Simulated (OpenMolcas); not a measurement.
# Fe⁴⁺ among point charges: CASSCF and CASPT2 levels and susceptibility

Aim: the splitting of the states of Fe⁴⁺ in the field of 6 point charges, its lowest levels with spin-orbit coupling and its magnetic susceptibility.

The numbers are computed with OpenMolcas 26.06 (state-averaged CASSCF and CASPT2, spin-orbit coupling by RASSI with atomic mean-field integrals), except any that are marked as measured or tabulated.

## Step 1: Starting point

* Species: Fe⁴⁺ (iron, Z = 26, 22 electrons)
* Basis: ANO-RCC-VDZP [5s4p2d1f], 34 functions
* Scalar Hamiltonian: DKH2, point nucleus
* Inactive shells: 1s 2s 2p 3s 3p
* Active space: 4 electrons in 5 orbitals (3d)
* Some configurations of this space: 3d⁴
* Orbitals: optimised for each spin and parity, averaged over all roots

Outer shells as boxes (Hund's rule):

3d4
```
3d [↑ ][↑ ][↑ ][↑ ][  ]
```

The ion sits among 6 point charges of -2 e arranged as an octahedron (Oh), 1.65 Å from the ion.

Each step is its own input file, run in one work folder so that later steps find the files of earlier ones. Only the result sections of each output are shown. Labels, J, g values, rates, χT and fits are worked out afterwards by a script from the matrices that RASSI stores. The input lists half of the charges; inversion (Group=XYZ) makes the rest.

## Step 2: One- and two-electron integrals

The input, a.inp:

```
&GATEWAY
Coord
1

Fe 0.0 0.0 0.0
Basis=ANO-RCC-VDZP
Group=XYZ
NoMove
AngMom=0.0 0.0 0.0
AMFI
XField
3 Angstrom 0
1.650000 0.000000 0.000000 -2.000000
0.000000 1.650000 0.000000 -2.000000
0.000000 0.000000 1.650000 -2.000000
&SEWARD
```

Run with:

```bash
> OMP_NUM_THREADS=1 MOLCAS_MEM=1689 MOLCAS_PROJECT=a pymolcas a.inp > a.log
```

The log of the run:

```text
Basis set label: FE.ANO-RCC...5S4P2D1F.

      Electronic valence basis set:
      ------------------
      Associated Effective Charge  26.000000 au
      Associated Actual Charge     26.000000 au
      Nuclear Model: Point charge

      Shell  nPrim  nBasis  Cartesian Spherical Contaminant
         s      21       5        X
         p      15       4        X
         d      10       2                 X
         f       6       1                 X
                  Relativistic Douglas-Kroll-Hess integrals:
                    - DKH order of Hamiltonian: 2
                    - DKH order of Properties : 0
                  Atomic mean-field integrals
```

## Step 3: CASSCF: quintets of even parity, 5 roots

The input, a.inp:

```
&RASSCF
FileOrb=start.orb
Symmetry=1
Spin=5
nActEl=4 0 0
Inactive=3 6
Ras2=5 0
CIRoot=5 5 1
SDav=5
CIMx=300
Iter=120 100
PrWF=0.3
OrbListing=Nothing
MaxOrb=0
>>> COPY $Project.JobIph JOB001
```

Run with:

```bash
> OMP_NUM_THREADS=1 MOLCAS_MEM=1689 MOLCAS_PROJECT=a pymolcas a.inp > a.log
```

start.orb holds the contracted functions of the basis, ordered by shell, or the orbitals of the step before.

The log of the run (excerpt; [...] marks lines left out):

```text
[...]
      Number of active orbitals                  5
[...]
      Spin quantum number                      2.0
[...]
      Active orbitals                            5   0
[...]
      Number of CSFs                             5
      Number of root(s) required                 5
[...]
      Convergence after  7 iterations
[...]
      Natural orbitals and occupation numbers for root  1
      sym 1:   1.000000   1.000000   0.000000   1.000000   1.000000
      Natural orbitals and occupation numbers for root  2
      sym 1:   1.000000   1.000000   1.000000   0.000000   1.000000
      Natural orbitals and occupation numbers for root  3
      sym 1:   1.000000   1.000000   1.000000   0.000000   1.000000
::    RASSCF root number  1 Total energy:  -1282.91291459
::    RASSCF root number  2 Total energy:  -1282.91291459
::    RASSCF root number  3 Total energy:  -1282.88859569
::    RASSCF root number  4 Total energy:  -1282.88859569
::    RASSCF root number  5 Total energy:  -1282.88859569
```

## Step 4: CASSCF: triplets of even parity, 45 roots

The input, a.inp:

```
&RASSCF
FileOrb=start.orb
Symmetry=1
Spin=3
nActEl=4 0 0
Inactive=3 6
Ras2=5 0
CIRoot=45 45 1
SDav=45
CIMx=300
Iter=120 100
PrWF=0.3
OrbListing=Nothing
MaxOrb=0
>>> COPY $Project.JobIph JOB002
```

The log of the run (excerpt; [...] marks lines left out):

```text
[...]
      Number of active orbitals                  5
[...]
      Spin quantum number                      1.0
[...]
      Active orbitals                            5   0
[...]
      Number of CSFs                            45
      Number of root(s) required                45
[...]
      Convergence after  6 iterations
[...]
      Natural orbitals and occupation numbers for root  1
      sym 1:   1.752138   1.013039   0.980880   0.073670   0.180273
      Natural orbitals and occupation numbers for root  2
      sym 1:   1.011567   1.753593   0.982106   0.075235   0.177499
      Natural orbitals and occupation numbers for root  3
      sym 1:   1.735584   0.997689   1.000724   0.199714   0.066290
::    RASSCF root number  1 Total energy:  -1282.80396550
::    RASSCF root number  2 Total energy:  -1282.80396550
::    RASSCF root number  3 Total energy:  -1282.80396550
[...]
::    RASSCF root number 27 Total energy:  -1282.73242167
::    RASSCF root number 28 Total energy:  -1282.72762033
::    RASSCF root number 29 Total energy:  -1282.72762033
::    RASSCF root number 30 Total energy:  -1282.72762033
```

## Step 5: Reference wave functions, singlets of even parity, 50 roots

The input, a.inp:

```
&RASSCF
FileOrb=start.orb
Symmetry=1
Spin=1
nActEl=4 0 0
Inactive=3 6
Ras2=5 0
CIRoot=50 50 1
SDav=50
CIMx=300
Iter=120 100
PrWF=0.3
OrbListing=Nothing
MaxOrb=0
>>> COPY $Project.JobIph JOB003
```

Run with:

```bash
> OMP_NUM_THREADS=1 MOLCAS_MEM=1689 MOLCAS_PROJECT=a pymolcas a.inp > a.log
```

The log of the run (excerpt; [...] marks lines left out):

```text
[...]
      Number of active orbitals                  5
[...]
      Spin quantum number                      0.0
[...]
      Active orbitals                            5   0
[...]
      Number of CSFs                            50
      Number of root(s) required                50
[...]
      Convergence after  6 iterations
[...]
      Natural orbitals and occupation numbers for root  1
      sym 1:   1.725947   0.746927   1.276209   0.135949   0.114969
      Natural orbitals and occupation numbers for root  2
      sym 1:   0.122900   1.550072   1.577389   0.627803   0.121836
      Natural orbitals and occupation numbers for root  3
      sym 1:   1.781841   1.126583   0.857903   0.143715   0.089959
::    RASSCF root number  1 Total energy:  -1282.74327129
::    RASSCF root number  2 Total energy:  -1282.74327129
::    RASSCF root number  3 Total energy:  -1282.74327129
[...]
::    RASSCF root number 27 Total energy:  -1282.64813499
::    RASSCF root number 28 Total energy:  -1282.64813499
::    RASSCF root number 29 Total energy:  -1282.62347676
::    RASSCF root number 30 Total energy:  -1282.62347676
```

## Step 6: State interaction with spin-orbit coupling

The input, a.inp:

```
&RASSI
NrOfJobIphs=3 5 45 50
1 2 3 4 5
1 2 3 4 5 6 7 8 9 10 11 12 13 14 15 16 17 18 19 20 21 22 23 24 25 26 27
28 29 30 31 32 33 34 35 36 37 38 39 40 41 42 43 44 45
1 2 3 4 5 6 7 8 9 10 11 12 13 14 15 16 17 18 19 20 21 22 23 24 25 26 27
28 29 30 31 32 33 34 35 36 37 38 39 40 41 42 43 44 45 46 47 48 49 50
IphNames
JOB001
JOB002
JOB003
EJob
SpinOrbit
DIPRint=1.0
SOCoupling=1000.0
Subsets=2
Property=9
'ANGMOM' 1 'ANGMOM' 2 'ANGMOM' 3 'MLTPL  1' 1 'MLTPL  1' 2 'MLTPL  1' 3
'AMFI' 1 'AMFI' 2 'AMFI' 3
SOProperty=3
'ANGMOM' 1 'ANGMOM' 2 'ANGMOM' 3
```

The log of the run (excerpt; [...] marks lines left out):

```text
SPIN-FREE ENERGIES:
  (Shifted by EMIN (a.u.) =      -1282.9129145882)
 SF State       Relative EMIN(au)   Rel lowest level(eV)    D:o, cm**(-1)      L_eff
     1             0.0000000000        0.0000000000              0.0000         2.0
     2             0.0000000000        0.0000000000              0.0000         2.0
     3             0.0243189024        0.6617510471           5337.3821         2.0
     4             0.0243189024        0.6617510471           5337.3821         2.0
     5             0.0243189024        0.6617510471           5337.3821         2.0
     6             0.1089490833        2.9646555862          23911.5599         4.4
     7             0.1089490833        2.9646555862          23911.5599         4.4
     8             0.1089490833        2.9646555862          23911.5599         4.4
     9             0.1243433909        3.3835560377          27290.2199         5.0
    10             0.1243433909        3.3835560377          27290.2199         5.0
[...]
Eigenvalues of complex Hamiltonian:
   -----------------------------------
  (Shifted by EMIN (a.u.) =      -1282.9129145882)
 SO State       Relative EMIN(au)   Rel lowest level(eV)    D:o, cm**(-1)     J-value
     1            -0.0006376189        0.0000000000              0.0000         2.0
     2            -0.0004853206        0.0041442470             33.4256         1.5
     3            -0.0004853206        0.0041442470             33.4256         2.4
     4            -0.0004853206        0.0041442470             33.4256         2.4
     5            -0.0003329177        0.0082913420             66.8742         2.2
     6            -0.0003329177        0.0082913420             66.8742         2.3
     7            -0.0002101251        0.0116327000             93.8241         2.3
     8            -0.0002101251        0.0116327000             93.8241         2.3
     9            -0.0002101251        0.0116327000             93.8241         2.3
    10            -0.0000851978        0.0150321455            121.2424         2.4
    11             0.0230015937        0.6432557452           5188.2075         1.6
[...]
```

These steps took 20 s in all on 1 thread, shared host.

Spin-free states, with their symmetry labels:

| state | degeneracy | E (cm-1) | free-ion L (%) |
| --- | --- | --- | --- |
| 5E | 2 | 0 | D (100) |
| 5T2 | 3 | 5337 | D (100) |
| 3T1 | 3 | 23912 | H (67) |
| 3E | 2 | 27290 | H (97) |
| 3T1 | 3 | 28690 | H (45) |
| 3T2 | 3 | 29087 | H (63) |
| 3A2 | 1 | 31328 | F (100) |
| 3T1 | 3 | 33184 | H (65) |
| 3A1 | 1 | 33292 | G (100) |
| 3T2 | 3 | 34542 | F (53) |
| 3E | 2 | 36051 | G (92) |
| 3T1 | 3 | 36966 | G (68) |
| 1T2 | 3 | 37232 | I (55) |
| 1E | 2 | 37614 | I (87) |
| 3T1 | 3 | 39614 | F (45) |
| 1A2 | 1 | 40645 | I (99) |
| 3T2 | 3 | 40667 | G (85) |
| 1T2 | 3 | 41253 | I (55) |
| 1A1 | 1 | 41261 | I (46) |
| 1T1 | 3 | 42376 | I (57) |
| 3E | 2 | 45216 | D (94) |
| 1T2 | 3 | 45909 | I (86) |
| 1E | 2 | 46700 | G (89) |
| 3T2 | 3 | 47568 | D (96) |

With spin-orbit coupling:

| E (cm-1) | Degeneracy | Label | 2S+1 |
| --- | --- | --- | --- |
| 0.0 | 1 | A1 | 5 |
| 33.4 | 3 | T1 | 5 |
| 66.9 | 2 | E | 5 |
| 93.8 | 3 | T2 | 5 |
| 121.2 | 1 | A2 | 5 |
| 5188 | 3 | T2 | 5 |
| 5214 | 3 | T1 | 5 |
| 5248 | 1 | A1 | 5 |
| 5604 | 3 | T1 | 5 |
| 5618 | 2 | E | 5 |
| 5858 | 3 | T2 | 5 |
| 23816 | 1 | A1 | 3 |
| 23954 | 3 | T1 | 3 |
| 24005 | 3 | T2 | 3 |
| 24037 | 2 | E | 3 |
| 27367 | 3 | T2 | 3 |
| 27370 | 3 | T1 | 3 |
| 27917 | 1 | A1 | 3 |
| 28356 | 3 | T1 | 3 |
| 28959 | 2 | E | 3 |
| 29090 | 3 | T1 | 3 |
| 29231 | 3 | T2 | 3 |
| 29309 | 2 | E | 3 |
| 29353 | 3 | T2 | 3 |

The table of states holds 24 of 43 computed; the rest, higher up, is left out.

Powder χT (cm³ K/mol): 0.20 at 2 K, 0.50 at 5 K, 0.98 at 10 K, 1.68 at 20 K, 2.35 at 50 K, 2.58 at 100 K, 2.65 at 150 K, 2.68 at 200 K, 2.71 at 250 K, 2.73 at 300 K.

## Step 7: CASPT2: IPEA 0.25, imaginary shift 0.1 (closed shells correlated: 3s 3p)

The input, a.inp:

```
>>> COPY JOB001 $Project.JobIph
&CASPT2
Multistate=5 1 2 3 4 5
NoMult
Frozen=2 3
IPEA=0.25
Imaginary=0.1
MaxIter=60
WThr=0.0 0.3 0.05
PrWF=0.5
NoMix
>>> COPY JOB002 $Project.JobIph
&CASPT2
Multistate=45 1 2 3 4 5 6 7 8 9 10 11 12 13 14 15 16 17 18 19 20 21 22
23 24 25 26 27 28 29 30 31 32 33 34 35 36 37 38 39 40 41 42 43 44 45
NoMult
Frozen=2 3
IPEA=0.25
Imaginary=0.1
MaxIter=60
WThr=0.0 0.3 0.05
PrWF=0.5
NoMix
>>> COPY JOB003 $Project.JobIph
&CASPT2
Multistate=50 1 2 3 4 5 6 7 8 9 10 11 12 13 14 15 16 17 18 19 20 21 22
23 24 25 26 27 28 29 30 31 32 33 34 35 36 37 38 39 40 41 42 43 44 45 46
47 48 49 50
NoMult
Frozen=2 3
IPEA=0.25
Imaginary=0.1
MaxIter=60
WThr=0.0 0.3 0.05
PrWF=0.5
NoMix
```

The log of the run (excerpt; [...] marks lines left out):

```text
[...]
      Active orbitals                            5   0
[...]
      E2 (Variational):          -0.2324713134
      Total energy:           -1283.1453859016
[...]
::    CASPT2 Root  1     Total energy:  -1283.14538590
::    CASPT2 Root  2     Total energy:  -1283.14545300
[...]
::    CASPT2 Root 27     Total energy:  -1282.89684257
::    CASPT2 Root 28     Total energy:  -1282.89679158
::    CASPT2 Root 29     Total energy:  -1282.88000497
::    CASPT2 Root 30     Total energy:  -1282.87983584
```

This run: 5.6 s of run time, 1 thread, shared host.

SS-CASPT2: lowest energy less the reference's lowest, -0.2325 hartree; reference weights 0.955 to 0.969.

States without spin-orbit coupling:

| state | degeneracy | E (cm-1) | free-ion L (%) |
| --- | --- | --- | --- |
| 5E | 2 | 0 | D (100) |
| 5T2 | 3 | 5654 | D (100) |
| 3T1 | 3 | 23380 | H (67) |
| 3T1 | 3 | 26502 | H (45) |
| 3E | 2 | 26693 | H (97) |
| 3T2 | 3 | 27608 | H (63) |
| 3A2 | 1 | 28426 | F (100) |
| 3A1 | 1 | 30659 | G (100) |
| 3T1 | 3 | 32334 | H (65) |
| 3T2 | 3 | 33170 | F (53) |
| 3E | 2 | 33544 | G (92) |
| 3T1 | 3 | 34720 | G (68) |
| 1T2 | 3 | 35734 | I (55) |
| 1E | 2 | 36638 | I (87) |
| 1A1 | 1 | 37936 | I (46) |
| 3T1 | 3 | 38608 | F (45) |
| 3T2 | 3 | 38674 | G (85) |
| 1T2 | 3 | 38798 | I (55) |
| 1A2 | 1 | 39663 | I (99) |
| 1T1 | 3 | 39952 | I (57) |
| 3E | 2 | 40321 | D (94) |
| 3T2 | 3 | 42466 | D (96) |
| 1E | 2 | 43189 | G (89) |
| 1T2 | 3 | 45330 | I (86) |

With spin-orbit coupling:

```csv
E (cm-1),Degeneracy,Label,2S+1
0,1,A1,5
32,3,T1,5
65,2,E,5
91,3,T2,5
120,1,A2,5
5500,3,T2,5
5520,3,T1,5
5550,1,A1,5
5910,3,T1,5
5930,2,E,5
6170,3,T2,5
23200,1,A1,3
23400,3,T1,3
23450,3,T2,3
23490,2,E,3
25800,1,A1,3
26170,3,T1,3
26750,3,T2,3
26760,3,T1,3
27100,2,E,3
27120,3,T2,3
27510,2,E,3
27610,3,T1,3
27800,3,T2,3
```

Powder χT (cm³ K/mol): 0.21 at 2 K, 0.52 at 5 K, 1.03 at 10 K, 1.73 at 20 K, 2.38 at 50 K, 2.60 at 100 K, 2.67 at 150 K, 2.70 at 200 K, 2.72 at 250 K, 2.74 at 300 K.

A ligand-field fit to the states below 45000 cm-1 gives 10Dq = 5732 cm-1, B = 1096 cm-1 and C = 5133 cm-1 (C/B = 4.68), with a deviation of 617 cm-1.

## Step 8: The methods side by side

A. CASSCF
B. SS-CASPT2, IPEA 0.25, imaginary shift 0.1 (closed shells correlated: 3s 3p)

| method | ground state | first state of that spin (cm-1) | first gap with spin-orbit (cm-1) | χT at 300 K |
| --- | --- | --- | --- | --- |
| A | 5E | 5T2 5337 | 33.4 | 2.73 |
| B | 5E | 5T2 5654 | 32.4 | 2.74 |

## Step 9: Results

| quantity | value |
| --- | --- |
| method | SS-CASPT2, IPEA 0.25, imaginary shift 0.1 (closed shells correlated: 3s 3p) |
| spin-free ground state | 5E, 2-fold in its orbital part |
| first state of the same spin within the active space | 5T2 at 5650 cm⁻¹ |
| lowest level | 1-fold A1 |
| next level | 32.4 cm⁻¹ |
| χT at 300 K | 2.74 cm³ K/mol |
| effective moment at 300 K | 4.68 μB |

Cost by method:

| method | time of its own steps | time with the reference |
| --- | --- | --- |
| A. CASSCF | 20 s | 20 s |
| B. SS-CASPT2, IPEA 0.25, imaginary shift 0.1, +3s 3p | 5.6 s | 26 s |

Times are of one thread on a shared host.

What this shows: The spin-free ground state (5E) comes to 100 % from free-ion D terms and keeps the highest spin of the shell. χT at 300 K is 2.74, against 3.01 cm³ K/mol for the spin alone, so orbital moment, zero-field splitting or mixing of spin states lowers it. An active space of the d shell alone favours high spin; real ions in strong fields can be low spin. A ligand-field fit to the states below 45000 cm-1 gives 10Dq = 5732 cm-1, B = 1096 cm-1 and C = 5133 cm-1 (C/B = 4.68), with a deviation of 617 cm-1. CASPT2 does not keep the components of a term degenerate, and the means are used. An orbital doublet at a regular site is open to a Jahn-Teller distortion, which this geometry leaves out. Point charges leave out covalency, so the field and the spin state can differ from those of real complexes. With metal d orbitals alone active, the gaps between spin states are rough; where two lie within a few thousand cm-1, their order is open. Point charges carry no covalency, so the field is a model and not that of real ligands.
